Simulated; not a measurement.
# InH2+ (singlet): one geometry, many settings at scale of all distances = 2.027

What do other methods and options give for InH2+ (singlet) at this geometry, and how long do they take?

Program: an electronic-structure code, Gaussian basis. Level of theory: the settings change from run to run. These are calculated values, not measurements.

19 further runs of the same task are left out: 12 that didn't finish, 7 set aside as unsound or not needed.

**1. The geometry**

The geometry derives from a PBE0/def2-TZVP stationary point (not a proven minimum). All distances are scaled together. No spin-orbit coupling is included. Elements past krypton take def2 core potentials.

3 atoms, charge 1, spin multiplicity 1.

Atoms are counted from 1 here; the program's logs count them from 0.

No contacts short enough for the rule that draws bonds.

Coordinates:

```xyz
3

In    0.0000    0.0000    0.0000
H     0.0000    0.0000   -3.3758
H     0.0000    0.0000    3.3758
```

**2. CCSD on RHF/def2-TZVPP**

in.yaml reads:

```yaml
crystal:
  periodic: [false, false, false]
  atoms:
    - {symbol: In, position_ang: [0.000000, 0.000000, 0.000000]}
    - {symbol: H, position_ang: [0.000000, 0.000000, -3.375766]}
    - {symbol: H, position_ang: [0.000000, 0.000000, 3.375766]}
basis:
  gaussian: {orbitals: def2-TZVPP}
total_charge: 1
magnetization: {spin_polarized: false}
correlation: {method: ccsd, electrons: valence}
scf: {lower_state_search: light}
output: {forces: true}
```

The run is started by

```
$ dft run in.yaml --threads 1 --pin off --events-out ev --progress --plain --max-ram 2393MiB
```

Log:

```text
Functional definition: HF
  name "HF"
  cite "Fock, Z. Phys. 61, 126 (1930) doi:10.1007/BF01340294"
  parent pbe
  exchange = exact_x
  correlation = 0
621 factors; integrals over basis functions are off by at most 6.4e-4 eV
mean field evaluation 1: about -5164.8960 eV, gradient 4.0e0 eV
mean field evaluation 2: about -5164.8955 eV, gradient 3.9e0 eV
mean field evaluation 4: about -5165.0640 eV, gradient 8.3e-1 eV
mean field evaluation 8: about -5165.0873 eV, gradient 1.3e-4 eV
mean field evaluation 16: about -5165.0661 eV, gradient 8.3e-1 eV
mean field evaluation 32: about -5163.7506 eV, gradient 3.2e-2 eV
mean field -5165.08732725 eV, -189.8134582544 hartree, gradient 2.3e-6 eV, S^2 0.000000; 1 other end points of the search recorded, 0 dependent functions left out; unrestricted orbitals would lower it
determinant -5165.08732725 eV, -189.8134582544 hartree, with singles and doubles -5175.51678675 eV, -190.1967338219 hartree
determinant -5163.75057199 eV, -189.7643334046 hartree, with singles and doubles -5175.72542088 eV, -190.2044009845 hartree
determinant -5165.08732725 eV, -189.8134582544 hartree, with singles and doubles -5177.04950944 eV, -190.2530603418 hartree
determinant -5163.75057199 eV, -189.7643334046 hartree, with singles and doubles -5177.11750095 eV, -190.2555589835 hartree
mean field evaluation 64: about -5165.8878 eV, gradient 5.1e0 eV
unrestricted determinant -5170.68471700 eV, -190.0191585339 hartree, S^2 1.0019
4 core orbitals not correlated: weight in the atoms' cores, before any rotation towards them, 1.000 or more for the frozen orbitals, at most 0.000 for the correlated occupied ones
reference -5163.75057199 eV, -189.7643334047 hartree; 7, 7 occupied and 67, 67 virtual orbitals, 621 factors
second order -17.22493287 eV of doubles, -0.00000000 eV of singles
cycle   1  -8.83006324 eV  change    -2.0e0 eV  update   1.8e-1
cycle   2  -9.97843880 eV  change    -1.1e0 eV  update   1.5e-1
cycle   3  -10.82297708 eV  change   -8.4e-1 eV  update   1.3e-1
cycle   4  -11.47434694 eV  change   -6.5e-1 eV  update   1.1e-1
cycle   5  -11.97484909 eV  change   -5.0e-1 eV  update   8.8e-2
cycle   6  -12.35327907 eV  change   -3.8e-1 eV  update   6.8e-2
cycle   7  -12.63453373 eV  change   -2.8e-1 eV  update   5.2e-2
cycle   8  -13.43621809 eV  change   -8.0e-1 eV  update   3.9e-2
cycle   9  -13.18260955 eV  change    2.5e-1 eV  update   5.9e-3
cycle  10  -13.28721257 eV  change   -1.0e-1 eV  update   1.0e-2
cycle  11  -13.36363748 eV  change   -7.6e-2 eV  update   4.7e-3
cycle  12  -13.35608225 eV  change    7.6e-3 eV  update   7.8e-4
cycle  13  -13.36662375 eV  change   -1.1e-2 eV  update   7.0e-4
cycle  14  -13.36930353 eV  change   -2.7e-3 eV  update   1.8e-4
cycle  15  -13.36824306 eV  change    1.1e-3 eV  update   1.5e-4
cycle  16  -13.36691575 eV  change    1.3e-3 eV  update   8.1e-5
cycle  17  -13.36690376 eV  change    1.2e-5 eV  update   7.2e-6
cycle  18  -13.36693369 eV  change   -3.0e-5 eV  update   2.9e-6
cycle  19  -13.36692606 eV  change    7.6e-6 eV  update   9.1e-7
cycle  20  -13.36692994 eV  change   -3.9e-6 eV  update   3.6e-7
cycle  21  -13.36693224 eV  change   -2.3e-6 eV  update   4.6e-7
WARN: these amplitudes may be one of several solutions (largest doubles amplitude 1.01, level shift 15.12 eV)
the calculation of the forces begins
mean field evaluation 96: about -5163.7496 eV, gradient 2.7e-2 eV
Total energy: -5177.11750422 eV, -190.2555591039 hartree
Atom 0 at     0.000000     0.000000     0.000000 Å, force    -0.000000     0.000000    -0.000000 eV/Å
Atom 1 at     0.000000     0.000000    -3.375766 Å, force     0.000000    -0.000000     0.015397 eV/Å
Atom 2 at     0.000000     0.000000     3.375766 Å, force     0.000000     0.000000    -0.015397 eV/Å
Dipole moment:     0.000000     0.000000     0.000000 e Å
```

Wall time 37 s (1 thread of Intel Xeon at 2.50GHz, shared host); peak memory 0.3 GiB.

From the report: correlation -13.3669 eV; T1 0.041; largest double amplitude 1.01. The report flags that the cluster equations may have other roots.

**3. CCSD on UHF/def2-mTZVP**

in.yaml reads:

```yaml
crystal:
  periodic: [false, false, false]
  atoms:
    - {symbol: In, position_ang: [0.000000, 0.000000, 0.000000]}
    - {symbol: H, position_ang: [0.000000, 0.000000, -3.375766]}
    - {symbol: H, position_ang: [0.000000, 0.000000, 3.375766]}
basis:
  gaussian: {orbitals: def2-mTZVP}
total_charge: 1
magnetization: {spin_polarized: true, initial_magnetization: 0}
hamiltonian: {pseudopotentials: {relativity: none}}
correlation: {method: ccsd, electrons: outside_noble_gas, diis_vectors: 1}
output: {forces: true}
```

Launched as before.

Log:

```text
Functional definition: HF
  name "HF"
  cite "Fock, Z. Phys. 61, 126 (1930) doi:10.1007/BF01340294"
  parent pbe
  exchange = exact_x
  correlation = 0
509 factors; integrals over basis functions are off by at most 1.6e-4 eV
mean field evaluation 1: about -5164.8543 eV, gradient 2.7e0 eV
mean field evaluation 2: about -5164.8586 eV, gradient 2.7e0 eV
mean field evaluation 4: about -5165.0236 eV, gradient 5.7e-1 eV
mean field evaluation 8: about -5165.0467 eV, gradient 3.8e-3 eV
mean field evaluation 16: about -5170.0455 eV, gradient 5.4e0 eV
mean field evaluation 32: about -5170.6569 eV, gradient 5.5e-2 eV
mean field evaluation 64: about -5161.3511 eV, gradient 9.0e0 eV
mean field evaluation 96: about -5165.6042 eV, gradient 5.5e0 eV
mean field evaluation 128: about -5166.6356 eV, gradient 4.4e-2 eV
mean field evaluation 160: about -5170.6571 eV, gradient 1.3e-2 eV
mean field evaluation 192: about -5166.6700 eV, gradient 1.3e-2 eV
mean field evaluation 224: about -5163.7318 eV, gradient 2.0e-3 eV
mean field evaluation 256: about -5161.8329 eV, gradient 4.8e-3 eV
mean field evaluation 288: about -5161.8845 eV, gradient 1.9e-3 eV
mean field -5170.65715265 eV, -190.0181455625 hartree, gradient 1.2e-6 eV, S^2 1.001871; 9 other end points of the search recorded, 0 dependent functions left out
determinant -5170.65715265 eV, -190.0181455625 hartree, with singles and doubles -5171.55777479 eV, -190.0512428157 hartree
determinant -5166.73483185 eV, -189.8740029318 hartree, with singles and doubles -5166.87809415 eV, -189.8792677241 hartree
determinant -5166.66998137 eV, -189.8716197207 hartree, with singles and doubles -5166.79649126 eV, -189.8762688735 hartree
determinant -5164.50022297 eV, -189.7918825701 hartree, with singles and doubles -5169.14407071 eV, -189.9625408268 hartree
determinant -5165.04665375 eV, -189.8119635308 hartree, with singles and doubles -5170.00145740 eV, -189.9940492066 hartree
9 core orbitals not correlated: weight in the atoms' cores, before any rotation towards them, 1.000 or more for the frozen orbitals, at most 0.000 for the correlated occupied ones
reference -5170.65715265 eV, -190.0181455625 hartree; 2, 2 occupied and 31, 31 virtual orbitals, 509 factors
second order -0.61033689 eV of doubles, -0.00000000 eV of singles
cycle   1  -0.89115646 eV  change   -1.5e-2 eV  update   9.2e-3
cycle   2  -0.89295901 eV  change   -1.8e-3 eV  update   2.2e-3
cycle   3  -0.89408615 eV  change   -1.1e-3 eV  update   6.5e-4
cycle   4  -0.89433950 eV  change   -2.5e-4 eV  update   2.1e-4
cycle   5  -0.89438166 eV  change   -4.2e-5 eV  update   1.3e-4
cycle   6  -0.89438968 eV  change   -8.0e-6 eV  update   1.0e-4
cycle   7  -0.89438385 eV  change    5.8e-6 eV  update   8.7e-5
cycle   8  -0.89437777 eV  change    6.1e-6 eV  update   8.0e-5
cycle   9  -0.89437605 eV  change    1.7e-6 eV  update   7.7e-5
cycle  10  -0.89437714 eV  change   -1.1e-6 eV  update   7.6e-5
cycle  11  -0.89437941 eV  change   -2.3e-6 eV  update   7.6e-5
cycle  12  -0.89438297 eV  change   -3.6e-6 eV  update   7.6e-5
cycle  13  -0.89438973 eV  change   -6.8e-6 eV  update   7.5e-5
cycle  14  -0.89440550 eV  change   -1.6e-5 eV  update   7.3e-5
cycle  15  -0.89443872 eV  change   -3.3e-5 eV  update   6.9e-5
cycle  16  -0.89448548 eV  change   -4.7e-5 eV  update   5.9e-5
cycle  17  -0.89452370 eV  change   -3.8e-5 eV  update   4.4e-5
cycle  18  -0.89454616 eV  change   -2.2e-5 eV  update   3.2e-5
cycle  19  -0.89455785 eV  change   -1.2e-5 eV  update   2.4e-5
cycle  20  -0.89456317 eV  change   -5.3e-6 eV  update   1.9e-5
cycle  21  -0.89456517 eV  change   -2.0e-6 eV  update   1.7e-5
cycle  22  -0.89456567 eV  change   -5.0e-7 eV  update   1.6e-5
cycle  23  -0.89456561 eV  change    5.9e-8 eV  update   1.5e-5
cycle  24  -0.89456536 eV  change    2.5e-7 eV  update   1.5e-5
cycle  25  -0.89456525 eV  change    1.1e-7 eV  update   1.5e-5
cycle  26  -0.89456495 eV  change    3.1e-7 eV  update   1.5e-5
cycle  27  -0.89456473 eV  change    2.1e-7 eV  update   1.5e-5
cycle  28  -0.89456448 eV  change    2.5e-7 eV  update   1.5e-5
cycle  29  -0.89456416 eV  change    3.2e-7 eV  update   1.5e-5
cycle  30  -0.89456332 eV  change    8.4e-7 eV  update   1.5e-5
cycle  31  -0.89456198 eV  change    1.3e-6 eV  update   1.5e-5
cycle  32  -0.89455918 eV  change    2.8e-6 eV  update   1.4e-5
cycle  33  -0.89455443 eV  change    4.8e-6 eV  update   1.4e-5
cycle  34  -0.89454680 eV  change    7.6e-6 eV  update   1.2e-5
cycle  35  -0.89453872 eV  change    8.1e-6 eV  update   1.0e-5
cycle  36  -0.89453233 eV  change    6.4e-6 eV  update   8.1e-6
cycle  37  -0.89452876 eV  change    3.6e-6 eV  update   6.1e-6
cycle  38  -0.89452722 eV  change    1.5e-6 eV  update   4.9e-6
cycle  39  -0.89452667 eV  change    5.4e-7 eV  update   4.3e-6
cycle  40  -0.89452652 eV  change    1.6e-7 eV  update   4.0e-6
cycle  41  -0.89452656 eV  change   -4.0e-8 eV  update   3.9e-6
cycle  42  -0.89452658 eV  change   -2.9e-8 eV  update   3.8e-6
cycle  43  -0.89452660 eV  change   -1.2e-8 eV  update   3.8e-6
cycle  44  -0.89452670 eV  change   -1.0e-7 eV  update   3.8e-6
cycle  45  -0.89452679 eV  change   -9.7e-8 eV  update   3.8e-6
cycle  46  -0.89452677 eV  change    2.3e-8 eV  update   3.8e-6
cycle  47  -0.89452686 eV  change   -8.5e-8 eV  update   3.8e-6
cycle  48  -0.89452731 eV  change   -4.5e-7 eV  update   3.7e-6
cycle  49  -0.89452838 eV  change   -1.1e-6 eV  update   3.6e-6
cycle  50  -0.89452986 eV  change   -1.5e-6 eV  update   3.3e-6
cycle  51  -0.89453150 eV  change   -1.6e-6 eV  update   2.9e-6
cycle  52  -0.89453392 eV  change   -2.4e-6 eV  update   2.5e-6
cycle  53  -0.89453514 eV  change   -1.2e-6 eV  update   1.8e-6
cycle  54  -0.89453595 eV  change   -8.0e-7 eV  update   1.4e-6
cycle  55  -0.89453616 eV  change   -2.2e-7 eV  update   1.1e-6
cycle  56  -0.89453633 eV  change   -1.7e-7 eV  update   1.0e-6
the calculation of the forces begins
Total energy: -5171.55168898 eV, -190.0510191663 hartree
Atom 0 at     0.000000     0.000000     0.000000 Å, force     0.000000    -0.000000    -0.000000 eV/Å
Atom 1 at     0.000000     0.000000    -3.375766 Å, force     0.000000    -0.000000     0.004474 eV/Å
Atom 2 at     0.000000     0.000000     3.375766 Å, force    -0.000000     0.000000    -0.004474 eV/Å
Dipole moment:     0.000000    -0.000000     0.000000 e Å
```

Run time: 16 s. Hardware: 1 thread of Intel Xeon at 2.50GHz, shared host.

From the report: ⟨S²⟩ of the determinant 1.002 (pure singlet: 0.00); correlation -0.8945 eV; T1 0.007; largest double amplitude 0.08. The determinant is far from a pure spin state, so its energy mixes those of several spin states (harmless only where they are near-degenerate, as at dissociation).

**4. BCCD(T) on RHF/def2-TZVPP**

in.yaml reads:

```yaml
crystal:
  periodic: [false, false, false]
  atoms:
    - {symbol: In, position_ang: [0.000000, 0.000000, 0.000000]}
    - {symbol: H, position_ang: [0.000000, 0.000000, -3.375766]}
    - {symbol: H, position_ang: [0.000000, 0.000000, 3.375766]}
basis:
  gaussian: {orbitals: def2-TZVPP}
total_charge: 1
magnetization: {spin_polarized: false}
correlation: {method: bccd_t, electrons: outside_noble_gas}
scf: {lower_state_search: off}
output: {forces: true}
```

Launched as before.

Log:

```text
Functional definition: HF
  name "HF"
  cite "Fock, Z. Phys. 61, 126 (1930) doi:10.1007/BF01340294"
  parent pbe
  exchange = exact_x
  correlation = 0
these checks for a lower state are left out or cut short: starts, cluster_reference, orbital_swaps, neighbouring_geometries, increment
621 factors; integrals over basis functions are off by at most 6.4e-4 eV
mean field evaluation 1: about -5164.8960 eV, gradient 4.0e0 eV
mean field evaluation 2: about -5164.8955 eV, gradient 3.9e0 eV
mean field evaluation 4: about -5165.0640 eV, gradient 8.3e-1 eV
mean field evaluation 8: about -5165.0873 eV, gradient 1.3e-4 eV
mean field -5165.08732725 eV, -189.8134582544 hartree, gradient 2.3e-6 eV, S^2 0.000000; 0 other end points of the search recorded, 0 dependent functions left out; unrestricted orbitals would lower it
9 core orbitals not correlated: weight in the atoms' cores, before any rotation towards them, 1.000 or more for the frozen orbitals, at most 0.000 for the correlated occupied ones
reference -5165.08732725 eV, -189.8134582544 hartree; 2, 2 occupied and 67, 67 virtual orbitals, 621 factors
second order -4.66175042 eV of doubles, -0.00000000 eV of singles
cycle   1  -2.75128128 eV  change    -1.1e0 eV  update   1.6e-1
cycle   2  -3.60140170 eV  change   -8.5e-1 eV  update   1.5e-1
cycle   3  -4.31899826 eV  change   -7.2e-1 eV  update   1.3e-1
cycle   4  -4.92398413 eV  change   -6.0e-1 eV  update   1.1e-1
cycle   5  -5.41461754 eV  change   -4.9e-1 eV  update   9.4e-2
cycle   6  -5.78963660 eV  change   -3.8e-1 eV  update   7.4e-2
cycle   7  -6.05806968 eV  change   -2.7e-1 eV  update   5.7e-2
cycle   8  -6.68598019 eV  change   -6.3e-1 eV  update   4.3e-2
cycle   9  -5.97552813 eV  change    7.1e-1 eV  update   2.0e-2
cycle  10  -6.12385261 eV  change   -1.5e-1 eV  update   3.3e-2
cycle  11  -6.12636488 eV  change   -2.5e-3 eV  update   2.4e-2
cycle  12  -6.37271833 eV  change   -2.5e-1 eV  update   2.4e-2
cycle  13  -6.46290594 eV  change   -9.0e-2 eV  update   7.4e-3
cycle  14  -6.48866517 eV  change   -2.6e-2 eV  update   1.3e-3
cycle  15  -6.48266253 eV  change    6.0e-3 eV  update   5.9e-4
cycle  16  -6.48074355 eV  change    1.9e-3 eV  update   1.2e-4
cycle  17  -6.48110596 eV  change   -3.6e-4 eV  update   2.7e-5
cycle  18  -6.48099603 eV  change    1.1e-4 eV  update   2.3e-5
cycle  19  -6.48083283 eV  change    1.6e-4 eV  update   1.0e-5
cycle  20  -6.48091088 eV  change   -7.8e-5 eV  update   6.3e-6
cycle  21  -6.48090625 eV  change    4.6e-6 eV  update   8.4e-7
cycle  22  -6.48091023 eV  change   -4.0e-6 eV  update   6.1e-7
cycle  23  -6.48091368 eV  change   -3.5e-6 eV  update   3.4e-7
cycle  24  -6.48091456 eV  change   -8.8e-7 eV  update   1.0e-7
perturbative correction -0.06322165 eV, -0.0023233527 hartree
WARN: these amplitudes may be one of several solutions (largest doubles amplitude 0.93, level shift 10.51 eV)
the calculation of the forces begins
mean field evaluation 16: about -5165.0873 eV, gradient 2.3e-6 eV
Total energy: -5171.63146346 eV, -190.0539508243 hartree
Atom 0 at     0.000000     0.000000     0.000000 Å, force     0.000000    -0.000000    -0.000000 eV/Å
Atom 1 at     0.000000     0.000000    -3.375766 Å, force     0.000000     0.000000     0.050389 eV/Å
Atom 2 at     0.000000     0.000000     3.375766 Å, force    -0.000000    -0.000000    -0.050389 eV/Å
Dipole moment:    -0.000000    -0.000000     0.000000 e Å
Checks for a lower state left out: starts, cluster_reference, orbital_swaps, neighbouring_geometries, increment
```

Wall time 16 s (1 thread of Intel Xeon at 2.50GHz, shared host); peak memory 0.36 GiB.

From the report: correlation -6.5441 eV; largest double amplitude 0.93. The report flags that the cluster equations may have other roots.

**5. CCSD(T) on RHF/def2-TZVPP**

Edit in.yaml of step 4 so:

```diff
@@ -10,4 +10,4 @@
 magnetization: {spin_polarized: false}
-correlation: {method: bccd_t, electrons: outside_noble_gas}
-scf: {lower_state_search: off}
-output: {forces: true}
+correlation: {method: ccsd_t, electrons: valence}
+accuracy: high
+scf: {lower_state_search: full}
```

The command is unchanged.

Log:

```text
Functional definition: HF
  name "HF"
  cite "Fock, Z. Phys. 61, 126 (1930) doi:10.1007/BF01340294"
  parent pbe
  exchange = exact_x
  correlation = 0
1236 factors; integrals over basis functions are off by at most 3.1e-9 eV
mean field evaluation 1: about -5164.8948 eV, gradient 4.0e0 eV
mean field evaluation 2: about -5164.8955 eV, gradient 3.9e0 eV
mean field evaluation 4: about -5165.0640 eV, gradient 8.3e-1 eV
mean field evaluation 8: about -5165.0873 eV, gradient 1.3e-4 eV
mean field evaluation 16: about -5164.8948 eV, gradient 4.0e0 eV
mean field evaluation 32: about -5163.7510 eV, gradient 3.2e-1 eV
mean field -5165.08732489 eV, -189.8134581677 hartree, gradient 1.7e-8 eV, S^2 0.000000; 1 other end points of the search recorded, 0 dependent functions left out; unrestricted orbitals would lower it
determinant -5165.08732489 eV, -189.8134581677 hartree, with singles and doubles -5175.51678777 eV, -190.1967338593 hartree
determinant -5163.75057338 eV, -189.7643334559 hartree, with singles and doubles -5175.72542609 eV, -190.2044011762 hartree
determinant -5165.08732489 eV, -189.8134581677 hartree, with singles and doubles -5177.04951715 eV, -190.2530606250 hartree
determinant -5163.75057338 eV, -189.7643334559 hartree, with singles and doubles -5177.11750380 eV, -190.2555590883 hartree
mean field evaluation 64: about -5163.7488 eV, gradient 4.3e-2 eV
mean field evaluation 96: about -5170.6775 eV, gradient 6.7e-1 eV
mean field evaluation 128: about -5166.0026 eV, gradient 4.7e0 eV
unrestricted determinant -5170.68471872 eV, -190.0191585968 hartree, S^2 1.0019
4 core orbitals not correlated: weight in the atoms' cores, before any rotation towards them, 1.000 or more for the frozen orbitals, at most 0.000 for the correlated occupied ones
reference -5163.75057338 eV, -189.7643334559 hartree; 7, 7 occupied and 67, 67 virtual orbitals, 1236 factors
second order -17.22494565 eV of doubles, -0.00000000 eV of singles
cycle   1  -8.83006581 eV  change    -2.0e0 eV  update   1.8e-1
cycle   2  -9.97843929 eV  change    -1.1e0 eV  update   1.5e-1
cycle   3  -10.82297662 eV  change   -8.4e-1 eV  update   1.3e-1
cycle   4  -11.47434814 eV  change   -6.5e-1 eV  update   1.1e-1
cycle   5  -11.97485232 eV  change   -5.0e-1 eV  update   8.8e-2
cycle   6  -12.35328245 eV  change   -3.8e-1 eV  update   6.8e-2
cycle   7  -12.63453880 eV  change   -2.8e-1 eV  update   5.2e-2
cycle   8  -13.43618540 eV  change   -8.0e-1 eV  update   3.9e-2
cycle   9  -13.18270523 eV  change    2.5e-1 eV  update   5.9e-3
cycle  10  -13.28725232 eV  change   -1.0e-1 eV  update   1.0e-2
cycle  11  -13.36367323 eV  change   -7.6e-2 eV  update   4.7e-3
cycle  12  -13.35606908 eV  change    7.6e-3 eV  update   7.8e-4
cycle  13  -13.36665075 eV  change   -1.1e-2 eV  update   7.1e-4
cycle  14  -13.36929804 eV  change   -2.6e-3 eV  update   1.8e-4
cycle  15  -13.36825107 eV  change    1.0e-3 eV  update   1.5e-4
cycle  16  -13.36693196 eV  change    1.3e-3 eV  update   8.1e-5
cycle  17  -13.36689919 eV  change    3.3e-5 eV  update   7.2e-6
cycle  18  -13.36693676 eV  change   -3.8e-5 eV  update   3.0e-6
cycle  19  -13.36692949 eV  change    7.3e-6 eV  update   9.2e-7
cycle  20  -13.36693150 eV  change   -2.0e-6 eV  update   3.5e-7
cycle  21  -13.36693076 eV  change    7.4e-7 eV  update   1.5e-7
cycle  22  -13.36693313 eV  change   -2.4e-6 eV  update   4.9e-7
cycle  23  -13.36693775 eV  change   -4.6e-6 eV  update   3.3e-7
cycle  24  -13.36693779 eV  change   -3.1e-8 eV  update   3.2e-8
cycle  25  -13.36693780 eV  change   -1.6e-8 eV  update   1.5e-8
cycle  26  -13.36693780 eV  change    6.6e-9 eV  update   1.1e-8
cycle  27  -13.36693778 eV  change    1.9e-8 eV  update   4.7e-9
cycle  28  -13.36693778 eV  change   -8.5e-9 eV  update   2.2e-9
cycle  29  -13.36693779 eV  change   -1.5e-9 eV  update  5.4e-10
cycle  30  -13.36693779 eV  change  -7.9e-11 eV  update  1.9e-10
perturbative correction -0.22971634 eV, -0.0084419198 hartree
WARN: these amplitudes may be one of several solutions (largest doubles amplitude 1.01, level shift 15.12 eV)
Total energy: -5177.34722751 eV, -190.2640012789 hartree
```

Run time: 44 s. Hardware: 1 thread of Intel Xeon at 2.50GHz, shared host; peak memory 0.33 GiB.

From the report: correlation -13.5967 eV; T1 0.041; largest double amplitude 1.01. The report flags that the cluster equations may have other roots.

**6. The runs in one table**

Where basis and cores are those of an earlier FCI/def2-TZVPP run (-5171.6112 eV), and the state is the same kind, the miss against it is given. † marks a result that the program doubts.

```csv
level,correlated,functions,energy (eV),from FCI (meV),time
CCSD on RHF/def2-TZVPP †,valence,78,-5177.1175,,37 s
CCSD on UHF/def2-mTZVP,outside noble gas,42,-5171.5517,,16 s
BCCD(T) on RHF/def2-TZVPP †,outside noble gas,78,-5171.6315,-20.2,16 s
CCSD(T) on RHF/def2-TZVPP †,valence,78,-5177.3472,,44 s
```

**7. Summary of results**

| quantity | value |
| --- | --- |
| runs | 4 |
| quickest | CCSD on UHF/def2-mTZVP, 16 s |
| slowest | CCSD(T) on RHF/def2-TZVPP †, 44 s |

In words: Total energies in different bases, with other cores or another treatment of relativity can't be set against each other. CCSD(T) on RHF/def2-TZVPP † took 3 times as long as CCSD on UHF/def2-mTZVP; the jobs differ in more than the method.
